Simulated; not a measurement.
**C₃H₄AlF: one molecule under many settings**

How do the results and run time of C₃H₄AlF respond when the settings are drawn wide?

Computed with an electronic-structure code, Gaussian basis. Level: the settings change from run to run.

### Step 1. The relaxed structure

The structure was relaxed beforehand with PBE0-D4 in a triple-zeta def2 set.

SMILES `C#[C][Al]([CH3])[F]`, 9 atoms, charge 0, spin multiplicity 1.

Atoms are counted from 1 here; the program's logs count them from 0.

Bond lengths: C1–C2 1.210 Å, C1–H6 1.067 Å, C2–Al3 1.900 Å, Al3–C4 1.931 Å, Al3–F5 1.650 Å, C4–H7 1.094 Å, C4–H8 1.094 Å, C4–H9 1.092 Å. Angles: C2–C1–H6 179.6°, C1–C2–Al3 177.8°, C2–Al3–C4 124.6°, C2–Al3–F5 116.1°, C4–Al3–F5 119.2°, Al3–C4–H7 110.8°, Al3–C4–H8 110.9°, Al3–C4–H9 112.0°, H7–C4–H8 106.6°, H7–C4–H9 108.1°, H8–C4–H9 108.2°.

### Step 2. revPBE/aug-cc-pVDZ

Set apart from the defaults: atoms shaken by 0.15 Å, finite nuclei, D4 dispersion.

File in.yaml:

```yaml
crystal:
  periodic: [false, false, false]
  atoms:
    - {symbol: C, position_ang: [-0.007904, 2.849219, 0.375256]}
    - {symbol: C, position_ang: [0.084817, 1.681177, -0.144705]}
    - {symbol: Al, position_ang: [0.534598, -0.185800, -0.612250]}
    - {symbol: C, position_ang: [-0.443977, -1.905765, 0.145726]}
    - {symbol: F, position_ang: [1.327898, -0.109676, -1.874070]}
    - {symbol: H, position_ang: [0.038191, 3.426342, 0.899636]}
    - {symbol: H, position_ang: [-1.224392, -2.162347, -0.310267]}
    - {symbol: H, position_ang: [0.432679, -2.206215, 0.670183]}
    - {symbol: H, position_ang: [-1.306216, -1.497463, 1.349951]}
basis:
  gaussian: {orbitals: aug-cc-pVDZ, nuclear_model: gaussian}
hamiltonian: {xc: {name: revPBE}, dispersion: d4}
output: {forces: true}
```

Started as:

```sh
$ dft run in.yaml --threads 2 --pin off --events-out ev --progress --plain --max-ram 32768MiB --backend cpu
```

Log:

```text
Functional definition: revPBE
  name "revPBE"
  cite "Zhang & Yang, Phys. Rev. Lett. 80, 890 (1998) doi:10.1103/PhysRevLett.80.890"
  cite "Perdew, Burke & Ernzerhof, Phys. Rev. Lett. 77, 3865 (1996) doi:10.1103/PhysRevLett.77.3865"
  parameter kappa = 1.245
  parameter beta = 0.06672455060314922
  exchange = pbe_x(kappa = kappa, mu = beta*pi^2/3)
  correlation = pbe_c(beta = beta)
1448 factors; their error is unknown
mean field evaluation 1: about -12459.8251 eV, gradient 9.1e1 eV
mean field evaluation 2: about -12413.0602 eV, gradient 1.4e2 eV
mean field evaluation 4: about -12476.8798 eV, gradient 3.9e1 eV
mean field evaluation 8: about -12480.7931 eV, gradient 2.3e-1 eV
mean field evaluation 16: about -12480.7426 eV, gradient 2.1e-3 eV
mean field -12480.74257649 eV, -458.6588299349 hartree, gradient 4.9e-5 eV, S^2 0.000000; 0 other end points of the search recorded, 0 dependent functions left out
the calculation of the forces begins
reference -12480.74270176 eV, -458.6588345385 hartree; 22, 22 occupied and 133, 133 virtual orbitals, 1448 factors
Total energy: -12481.21921019 eV, -458.6763459002 hartree
Atom 0 at    -0.007904     2.849219     0.375256 Å, force    -0.926727   -25.668360   -20.272916 eV/Å
Atom 1 at     0.084817     1.681177    -0.144705 Å, force    -0.146281     3.123030     1.743138 eV/Å
Atom 2 at     0.534598    -0.185800    -0.612250 Å, force    -6.757306     0.124056     7.306088 eV/Å
Atom 3 at    -0.443977    -1.905765     0.145726 Å, force     4.743263     7.168860     7.040298 eV/Å
Atom 4 at     1.327898    -0.109676    -1.874070 Å, force     5.138063    -0.170578    -7.474222 eV/Å
Atom 5 at     0.038191     3.426342     0.899636 Å, force     1.322563    22.009397    18.953838 eV/Å
Atom 6 at    -1.224392    -2.162347    -0.310267 Å, force    -6.222207    -3.791453    -4.706594 eV/Å
Atom 7 at     0.432679    -2.206215     0.670183 Å, force     0.340533    -2.307928     0.330512 eV/Å
Atom 8 at    -1.306216    -1.497463     1.349951 Å, force     2.508097    -0.487023    -2.920143 eV/Å
Dipole moment:     0.091020    -0.307706     0.290520 e Å
```

Run time: 3.5 s. Hardware: 2 threads, shared host.

Largest force 32.722 eV/Å, dipole 2.08 D.

### Step 3. B3LYP5/6-31G

Set apart from the defaults: relativity set to none, high accuracy.

File in.yaml:

```yaml
crystal:
  periodic: [false, false, false]
  atoms:
    - {symbol: C, position_ang: [0.214806, 2.769921, 0.344176]}
    - {symbol: C, position_ang: [0.305467, 1.631252, -0.055038]}
    - {symbol: Al, position_ang: [0.406602, -0.178290, -0.626566]}
    - {symbol: C, position_ang: [-0.438443, -1.662206, 0.274072]}
    - {symbol: F, position_ang: [1.286180, -0.460275, -1.993427]}
    - {symbol: H, position_ang: [0.139173, 3.776163, 0.690374]}
    - {symbol: H, position_ang: [-1.159584, -2.156883, -0.383642]}
    - {symbol: H, position_ang: [0.298932, -2.419758, 0.555669]}
    - {symbol: H, position_ang: [-0.964633, -1.346123, 1.177281]}
basis:
  gaussian: {orbitals: 6-31G}
hamiltonian: {xc: {name: B3LYP5}, pseudopotentials: {relativity: none}}
accuracy: high
output: {forces: true}
```

The command is unchanged.

Log:

```text
Functional definition: B3LYP5
  name "B3LYP5"
  cite "Stephens, Devlin, Chabalowski & Frisch, J. Phys. Chem. 98, 11623 (1994) doi:10.1021/j100096a001"
  cite "Becke, Phys. Rev. A 38, 3098 (1988) doi:10.1103/PhysRevA.38.3098"
  cite "Lee, Yang & Parr, Phys. Rev. B 37, 785 (1988) doi:10.1103/PhysRevB.37.785"
  cite "Vosko, Wilk & Nusair, Can. J. Phys. 58, 1200 (1980) doi:10.1139/p80-159"
  parameter a0 = 0.2
  parameter ax = 0.72
  parameter ac = 0.81
  exchange = (1 - a0 - ax)*slater_x + ax*b88_x + a0*exact_x
  correlation = (1 - ac)*vwn5_c + ac*lyp_c
1384 factors; integrals over basis functions are off by at most 5.2e-9 eV
mean field evaluation 1: about -12475.1240 eV, gradient 6.4e1 eV
mean field evaluation 2: about -12470.1073 eV, gradient 8.2e1 eV
mean field evaluation 4: about -12484.4661 eV, gradient 3.2e0 eV
mean field evaluation 8: about -12484.6228 eV, gradient 6.6e-1 eV
mean field evaluation 16: about -12484.6242 eV, gradient 7.6e-6 eV
mean field -12484.62418741 eV, -458.8014765051 hartree, gradient 5.7e-9 eV, S^2 0.000000; 0 other end points of the search recorded, 0 dependent functions left out
the calculation of the forces begins
reference -12484.62422989 eV, -458.8014780664 hartree; 22, 22 occupied and 35, 35 virtual orbitals, 1384 factors
Total energy: -12484.62422989 eV, -458.8014780664 hartree
Atom 0 at     0.214806     2.769921     0.344176 Å, force    -0.082419     1.446774     0.459454 eV/Å
Atom 1 at     0.305467     1.631252    -0.055038 Å, force     0.050827    -1.180630    -0.351274 eV/Å
Atom 2 at     0.406602    -0.178290    -0.626566 Å, force    -0.837518     0.454601     1.351416 eV/Å
Atom 3 at    -0.438443    -1.662206     0.274072 Å, force    -0.088090    -0.221101     0.071278 eV/Å
Atom 4 at     1.286180    -0.460275    -1.993427 Å, force     1.031884    -0.369164    -1.613631 eV/Å
Atom 5 at     0.139173     3.776163     0.690374 Å, force    -0.002259    -0.004136     0.002276 eV/Å
Atom 6 at    -1.159584    -2.156883    -0.383642 Å, force    -0.102779    -0.071149    -0.062840 eV/Å
Atom 7 at     0.298932    -2.419758     0.555669 Å, force     0.077500    -0.101124     0.054415 eV/Å
Atom 8 at    -0.964633    -1.346123     1.177281 Å, force    -0.047146     0.045929     0.088905 eV/Å
Dipole moment:    -0.272500     0.068559     0.417889 e Å
```

Run time: 4.9 s. Hardware: 2 threads, shared host.

Largest force 1.951 eV/Å, dipole 2.42 D.

### Step 4. PBE0-DH/cc-pVTZ

Set apart from the defaults: density fitting with cc-pVTZ-jkfit, high accuracy, the search for lower states set to light.

in.yaml: that of step 3 with these lines changed.

```diff
@@ -13,5 +13,5 @@
 basis:
-  gaussian: {orbitals: 6-31G}
-hamiltonian: {xc: {name: B3LYP5}, pseudopotentials: {relativity: none}}
+  gaussian: {orbitals: cc-pVTZ, fitting: {mean_field: cc-pVTZ-jkfit}}
+hamiltonian: {xc: {name: PBE0-DH}}
 accuracy: high
-output: {forces: true}
+scf: {lower_state_search: light}
```

Same command.

Log:

```text
Functional definition: PBE0-DH
  name "PBE0-DH"
  cite "Brémond & Adamo, J. Chem. Phys. 135, 024106 (2011) doi:10.1063/1.3604569"
  cite "Perdew, Burke & Ernzerhof, Phys. Rev. Lett. 77, 3865 (1996) doi:10.1103/PhysRevLett.77.3865"
  parameter a = 1/2
  parameter c = 1/8
  exchange = (1 - a)*pbe_x + a*exact_x
  correlation = (1 - c)*pbe_c + c*(mp2_os + mp2_ss)
557 factors; integrals over basis functions are off by at most 8.4e-1 eV
mean field evaluation 1: about -12472.6343 eV, gradient 5.9e1 eV
mean field evaluation 2: about -12472.6318 eV, gradient 5.9e1 eV
mean field evaluation 4: about -12479.5264 eV, gradient 6.4e0 eV
mean field evaluation 8: about -12479.5861 eV, gradient 7.8e-2 eV
mean field evaluation 16: about -12479.5861 eV, gradient 8.1e-6 eV
mean field -12479.58611366 eV, -458.6163307099 hartree, gradient 1.7e-8 eV, S^2 0.000000; 0 other end points of the search recorded, 0 dependent functions left out
9 core orbitals not correlated: weight in the atoms' cores, before any rotation towards them, 1.000 or more for the frozen orbitals, at most 0.000 for the correlated occupied ones
reference -12479.58611591 eV, -458.6163307922 hartree; 13, 13 occupied and 188, 188 virtual orbitals, 557 factors
second order -26.76769529 eV of doubles, -0.00000000 eV of singles
Total energy: -12482.93207782 eV, -458.7392926245 hartree
```

Wall time 8 s (2 threads, shared host).

### Step 5. B3LYP5/cc-pVTZ

Options: atoms shaken by 0.08 Å.

File in.yaml:

```yaml
crystal:
  periodic: [false, false, false]
  atoms:
    - {symbol: C, position_ang: [0.132696, 2.885077, 0.432247]}
    - {symbol: C, position_ang: [0.202912, 1.578244, -0.057284]}
    - {symbol: Al, position_ang: [0.478864, -0.124012, -0.499194]}
    - {symbol: C, position_ang: [-0.367216, -1.775276, 0.433339]}
    - {symbol: F, position_ang: [1.153655, -0.421480, -1.938386]}
    - {symbol: H, position_ang: [0.312794, 3.711973, 0.698499]}
    - {symbol: H, position_ang: [-1.059176, -2.136603, -0.514582]}
    - {symbol: H, position_ang: [0.249004, -2.456915, 0.437519]}
    - {symbol: H, position_ang: [-0.853560, -1.333444, 1.079139]}
basis:
  gaussian: {orbitals: cc-pVTZ}
hamiltonian: {xc: {name: B3LYP5}}
output: {forces: true}
```

The command is unchanged.

Log:

```text
Functional definition: B3LYP5
  name "B3LYP5"
  cite "Stephens, Devlin, Chabalowski & Frisch, J. Phys. Chem. 98, 11623 (1994) doi:10.1021/j100096a001"
  cite "Becke, Phys. Rev. A 38, 3098 (1988) doi:10.1103/PhysRevA.38.3098"
  cite "Lee, Yang & Parr, Phys. Rev. B 37, 785 (1988) doi:10.1103/PhysRevB.37.785"
  cite "Vosko, Wilk & Nusair, Can. J. Phys. 58, 1200 (1980) doi:10.1139/p80-159"
  parameter a0 = 0.2
  parameter ax = 0.72
  parameter ac = 0.81
  exchange = (1 - a0 - ax)*slater_x + ax*b88_x + a0*exact_x
  correlation = (1 - ac)*vwn5_c + ac*lyp_c
1163 factors; their error is unknown
mean field evaluation 1: about -12471.9132 eV, gradient 8.0e1 eV
mean field evaluation 2: about -12461.5223 eV, gradient 1.0e2 eV
mean field evaluation 4: about -12484.1983 eV, gradient 2.0e1 eV
mean field evaluation 8: about -12485.1914 eV, gradient 2.9e-1 eV
mean field evaluation 16: about -12485.1976 eV, gradient 6.7e-5 eV
mean field -12485.19757206 eV, -458.8225480023 hartree, gradient 6.7e-5 eV, S^2 0.000000; 0 other end points of the search recorded, 0 dependent functions left out
the calculation of the forces begins
reference -12485.19783888 eV, -458.8225578079 hartree; 22, 22 occupied and 188, 188 virtual orbitals, 1163 factors
Total energy: -12485.19783888 eV, -458.8225578079 hartree
Atom 0 at     0.132696     2.885077     0.432247 Å, force    -1.318071   -21.866471    -7.560100 eV/Å
Atom 1 at     0.202912     1.578244    -0.057284 Å, force    -0.976094    13.292075     4.736660 eV/Å
Atom 2 at     0.478864    -0.124012    -0.499194 Å, force    -1.073907    -3.641809     0.754105 eV/Å
Atom 3 at    -0.367216    -1.775276     0.433339 Å, force    -2.029548     3.763737   -10.996605 eV/Å
Atom 4 at     1.153655    -0.421480    -1.938386 Å, force     0.908168    -0.176550    -1.440173 eV/Å
Atom 5 at     0.312794     3.711973     0.698499 Å, force     2.042279    11.359053     3.645747 eV/Å
Atom 6 at    -1.059176    -2.136603    -0.514582 Å, force     1.096482     1.095986     2.275218 eV/Å
Atom 7 at     0.249004    -2.456915     0.437519 Å, force     6.114982    -6.844529     1.524185 eV/Å
Atom 8 at    -0.853560    -1.333444     1.079139 Å, force    -4.764291     3.018509     7.060962 eV/Å
Dipole moment:    -0.004023     0.199844     0.365322 e Å
```

Run time: 5.5 s. Hardware: 2 threads, shared host; peak memory 0.47 GiB.

Largest force 23.174 eV/Å, dipole 2.00 D.

### Step 6. BCCD(T)/6-31G

Set apart from the defaults: charge +1, multiplicity 2.

File in.yaml:

```yaml
crystal:
  periodic: [false, false, false]
  atoms:
    - {symbol: C, position_ang: [0.214806, 2.769921, 0.344176]}
    - {symbol: C, position_ang: [0.305467, 1.631252, -0.055038]}
    - {symbol: Al, position_ang: [0.406602, -0.178290, -0.626566]}
    - {symbol: C, position_ang: [-0.438443, -1.662206, 0.274072]}
    - {symbol: F, position_ang: [1.286180, -0.460275, -1.993427]}
    - {symbol: H, position_ang: [0.139173, 3.776163, 0.690374]}
    - {symbol: H, position_ang: [-1.159584, -2.156883, -0.383642]}
    - {symbol: H, position_ang: [0.298932, -2.419758, 0.555669]}
    - {symbol: H, position_ang: [-0.964633, -1.346123, 1.177281]}
basis:
  gaussian: {orbitals: 6-31G}
total_charge: 1
magnetization: {spin_polarized: true, initial_magnetization: 1}
hamiltonian: {xc: {name: HF}}
correlation: {method: bccd_t}
```

Same command.

Log:

```text
Functional definition: HF
  name "HF"
  cite "Fock, Z. Phys. 61, 126 (1930) doi:10.1007/BF01340294"
  parent pbe
  exchange = exact_x
  correlation = 0
725 factors; integrals over basis functions are off by at most 2.1e-4 eV
mean field evaluation 1: about -12426.7358 eV, gradient 3.6e1 eV
mean field evaluation 2: about -12426.7476 eV, gradient 3.6e1 eV
mean field evaluation 4: about -12432.1165 eV, gradient 2.5e0 eV
mean field evaluation 8: about -12432.2792 eV, gradient 3.0e-1 eV
mean field evaluation 16: about -12432.2853 eV, gradient 1.9e-6 eV
mean field evaluation 32: about -12432.2852 eV, gradient 1.4e-2 eV
mean field evaluation 64: about -12432.2735 eV, gradient 2.6e-1 eV
mean field evaluation 96: about -12432.1994 eV, gradient 2.0e-1 eV
mean field evaluation 128: about -12431.1109 eV, gradient 2.0e0 eV
mean field evaluation 160: about -12431.3519 eV, gradient 4.9e-1 eV
mean field evaluation 192: about -12432.1722 eV, gradient 7.5e-2 eV
mean field evaluation 224: about -12426.2264 eV, gradient 5.0e0 eV
mean field evaluation 256: about -12431.2400 eV, gradient 1.2e0 eV
mean field evaluation 288: about -12431.2973 eV, gradient 1.3e-1 eV
mean field evaluation 320: about -12431.2330 eV, gradient 1.6e0 eV
mean field -12432.28527621 eV, -456.8780569952 hartree, gradient 1.9e-6 eV, S^2 0.756118; 10 other end points of the search recorded, 0 dependent functions left out
determinant -12432.28527621 eV, -456.8780569952 hartree, with singles and doubles -12443.62579572 eV, -457.2948134000 hartree
determinant -12432.17307733 eV, -456.8739337623 hartree, with singles and doubles -12443.48153836 eV, -457.2895120401 hartree
determinant -12432.28527621 eV, -456.8780569952 hartree, with singles and doubles -12443.65777328 eV, -457.2959885537 hartree
determinant -12432.17307733 eV, -456.8739337623 hartree, with singles and doubles -12443.48125507 eV, -457.2895016294 hartree
9 core orbitals not correlated: weight in the atoms' cores, before any rotation towards them, 1.000 or more for the frozen orbitals, at most 0.000 for the correlated occupied ones
reference -12432.28527621 eV, -456.8780569952 hartree; 13, 12 occupied and 35, 36 virtual orbitals, 725 factors
second order -10.39832658 eV of doubles, -0.00000000 eV of singles
cycle   1  -11.30513581 eV  change    6.7e-2 eV  update   3.5e-2
cycle   2  -11.31188884 eV  change   -6.8e-3 eV  update   8.8e-3
cycle   3  -11.30712413 eV  change    4.8e-3 eV  update   4.8e-3
cycle   4  -11.30490257 eV  change    2.2e-3 eV  update   2.9e-3
cycle   5  -11.30424775 eV  change    6.5e-4 eV  update   2.3e-3
cycle   6  -11.30435566 eV  change   -1.1e-4 eV  update   1.9e-3
cycle   7  -11.30335365 eV  change    1.0e-3 eV  update   1.8e-3
cycle   8  -11.30196904 eV  change    1.4e-3 eV  update   1.6e-3
cycle   9  -11.30005524 eV  change    1.9e-3 eV  update   1.4e-3
cycle  10  -11.29738839 eV  change    2.7e-3 eV  update   1.0e-3
cycle  11  -11.29504054 eV  change    2.3e-3 eV  update   6.2e-4
cycle  12  -11.29492152 eV  change    1.2e-4 eV  update   3.1e-4
cycle  13  -11.29534956 eV  change   -4.3e-4 eV  update   1.9e-4
cycle  14  -11.29500380 eV  change    3.5e-4 eV  update   1.7e-4
cycle  15  -11.29457667 eV  change    4.3e-4 eV  update   8.8e-5
cycle  16  -11.29464089 eV  change   -6.4e-5 eV  update   4.8e-5
cycle  17  -11.29477580 eV  change   -1.3e-4 eV  update   2.9e-5
cycle  18  -11.29471915 eV  change    5.7e-5 eV  update   2.1e-5
cycle  19  -11.29471496 eV  change    4.2e-6 eV  update   1.0e-5
perturbative correction -0.37031307 eV, -0.0136087544 hartree
Total energy: -12443.95030424 eV, -457.3067388685 hartree
```

It took 38 s on 2 threads, shared host.

⟨S²⟩ 0.756.

### Step 7. SPW92/def2-mTZVPP

Options: unrestricted orbitals.

in.yaml: that of step 6 with these lines changed.

```diff
@@ -13,6 +13,5 @@
 basis:
-  gaussian: {orbitals: 6-31G}
-total_charge: 1
-magnetization: {spin_polarized: true, initial_magnetization: 1}
-hamiltonian: {xc: {name: HF}}
-correlation: {method: bccd_t}
+  gaussian: {orbitals: def2-mTZVPP}
+magnetization: {spin_polarized: true, initial_magnetization: 0}
+hamiltonian: {xc: {name: SPW92}}
+output: {forces: true}
```

The command is unchanged.

Log:

```text
Functional definition: SPW92
  name "SPW92"
  cite "Dirac, Proc. Camb. Phil. Soc. 26, 376 (1930) doi:10.1017/S0305004100016108"
  cite "Slater, Phys. Rev. 81, 385 (1951) doi:10.1103/PhysRev.81.385"
  cite "Perdew & Wang, Phys. Rev. B 45, 13244 (1992) doi:10.1103/PhysRevB.45.13244"
  exchange = slater_x
  correlation = pw_c
1167 factors; their error is unknown
mean field evaluation 1: about -12399.6753 eV, gradient 6.3e1 eV
mean field evaluation 2: about -12372.0935 eV, gradient 9.7e1 eV
mean field evaluation 4: about -12416.7274 eV, gradient 1.1e1 eV
mean field evaluation 8: about -12417.1334 eV, gradient 2.0e-1 eV
mean field evaluation 16: about -12417.1097 eV, gradient 7.4e-5 eV
mean field -12417.10974556 eV, -456.3203665299 hartree, gradient 1.7e-5 eV, S^2 0.000000; 0 other end points of the search recorded, 0 dependent functions left out
the calculation of the forces begins
reference -12417.10978450 eV, -456.3203679611 hartree; 22, 22 occupied and 101, 101 virtual orbitals, 1167 factors
Total energy: -12417.10978450 eV, -456.3203679611 hartree
Atom 0 at     0.214806     2.769921     0.344176 Å, force    -0.023218     0.213457     0.084178 eV/Å
Atom 1 at     0.305467     1.631252    -0.055038 Å, force     0.064257    -0.685675    -0.254959 eV/Å
Atom 2 at     0.406602    -0.178290    -0.626566 Å, force    -0.171222     0.039226     0.263921 eV/Å
Atom 3 at    -0.438443    -1.662206     0.274072 Å, force     0.192526     0.327083    -0.209218 eV/Å
Atom 4 at     1.286180    -0.460275    -1.993427 Å, force     0.098561    -0.027933    -0.152667 eV/Å
Atom 5 at     0.139173     3.776163     0.690374 Å, force    -0.026771     0.380010     0.128093 eV/Å
Atom 6 at    -1.159584    -2.156883    -0.383642 Å, force    -0.197226    -0.141527    -0.189490 eV/Å
Atom 7 at     0.298932    -2.419758     0.555669 Å, force     0.210151    -0.214912     0.071938 eV/Å
Atom 8 at    -0.964633    -1.346123     1.177281 Å, force    -0.147058     0.110272     0.258203 eV/Å
Dipole moment:    -0.229589     0.030102     0.345737 e Å
```

It took 2.4 s on 2 threads, shared host.

Largest force 0.734 eV/Å, dipole 2.00 D, ⟨S²⟩ 0.000.

### Step 8. SPW92/def2-SVPD

Set apart from the defaults: charge -1, multiplicity 2, atoms shaken by 0.03 Å, the search for lower states set to off.

File in.yaml:

```yaml
crystal:
  periodic: [false, false, false]
  atoms:
    - {symbol: C, position_ang: [0.229713, 2.767756, 0.338655]}
    - {symbol: C, position_ang: [0.313332, 1.655612, -0.080430]}
    - {symbol: Al, position_ang: [0.443584, -0.174040, -0.607039]}
    - {symbol: C, position_ang: [-0.415356, -1.616197, 0.274440]}
    - {symbol: F, position_ang: [1.301184, -0.439369, -1.991603]}
    - {symbol: H, position_ang: [0.098568, 3.738563, 0.670437]}
    - {symbol: H, position_ang: [-1.188424, -2.166221, -0.411764]}
    - {symbol: H, position_ang: [0.255817, -2.423654, 0.582856]}
    - {symbol: H, position_ang: [-0.996931, -1.324296, 1.198259]}
basis:
  gaussian: {orbitals: def2-SVPD}
total_charge: -1
magnetization: {spin_polarized: true, initial_magnetization: 1}
hamiltonian: {xc: {name: SPW92}}
scf: {lower_state_search: off}
output: {forces: true}
```

The command is unchanged.

Log:

```text
Functional definition: SPW92
  name "SPW92"
  cite "Dirac, Proc. Camb. Phil. Soc. 26, 376 (1930) doi:10.1017/S0305004100016108"
  cite "Slater, Phys. Rev. 81, 385 (1951) doi:10.1103/PhysRev.81.385"
  cite "Perdew & Wang, Phys. Rev. B 45, 13244 (1992) doi:10.1103/PhysRevB.45.13244"
  exchange = slater_x
  correlation = pw_c
these checks for a lower state are left out or cut short: stability, starts, cluster_reference, orbital_swaps, neighbouring_geometries, increment
1177 factors; their error is unknown
mean field evaluation 1: about -12394.7852 eV, gradient 4.8e1 eV
mean field evaluation 2: about -12289.9572 eV, gradient 1.1e2 eV
mean field evaluation 4: about -12406.7048 eV, gradient 1.6e1 eV
mean field evaluation 8: about -12408.1795 eV, gradient 9.5e-1 eV
mean field evaluation 16: about -12408.1248 eV, gradient 6.5e-3 eV
mean field -12408.12477880 eV, -455.9901750918 hartree, gradient 7.8e-6 eV, S^2 0.751419; 0 other end points of the search recorded, 0 dependent functions left out
the calculation of the forces begins
reference -12408.12483555 eV, -455.9901771774 hartree; 23, 22 occupied and 116, 117 virtual orbitals, 1177 factors
Total energy: -12408.12483555 eV, -455.9901771774 hartree
Atom 0 at     0.229713     2.767756     0.338655 Å, force    -0.289652     3.480359     1.240674 eV/Å
Atom 1 at     0.313332     1.655612    -0.080430 Å, force     0.132025    -5.439426    -2.075840 eV/Å
Atom 2 at     0.443584    -0.174040    -0.607039 Å, force     0.456090     1.399697     1.952054 eV/Å
Atom 3 at    -0.415356    -1.616197     0.274440 Å, force    -2.144043    -1.232084    -0.295756 eV/Å
Atom 4 at     1.301184    -0.439369    -1.991603 Å, force     0.663160    -0.469518    -1.867472 eV/Å
Atom 5 at     0.098568     3.738563     0.670437 Å, force    -0.176162     1.940798     0.693601 eV/Å
Atom 6 at    -1.188424    -2.166221    -0.411764 Å, force     0.634702     0.515356     0.671502 eV/Å
Atom 7 at     0.255817    -2.423654     0.582856 Å, force     0.393080    -0.242020     0.135531 eV/Å
Atom 8 at    -0.996931    -1.324296     1.198259 Å, force     0.330799     0.046837    -0.454294 eV/Å
Dipole moment:    -0.380758    -0.114101    -0.044180 e Å
Checks for a lower state left out: stability, starts, cluster_reference, orbital_swaps, neighbouring_geometries, increment
```

Run time: 3 s. Hardware: 2 threads, shared host.

Largest force 5.824 eV/Å, ⟨S²⟩ 0.751.

[end of part 1 of 2]
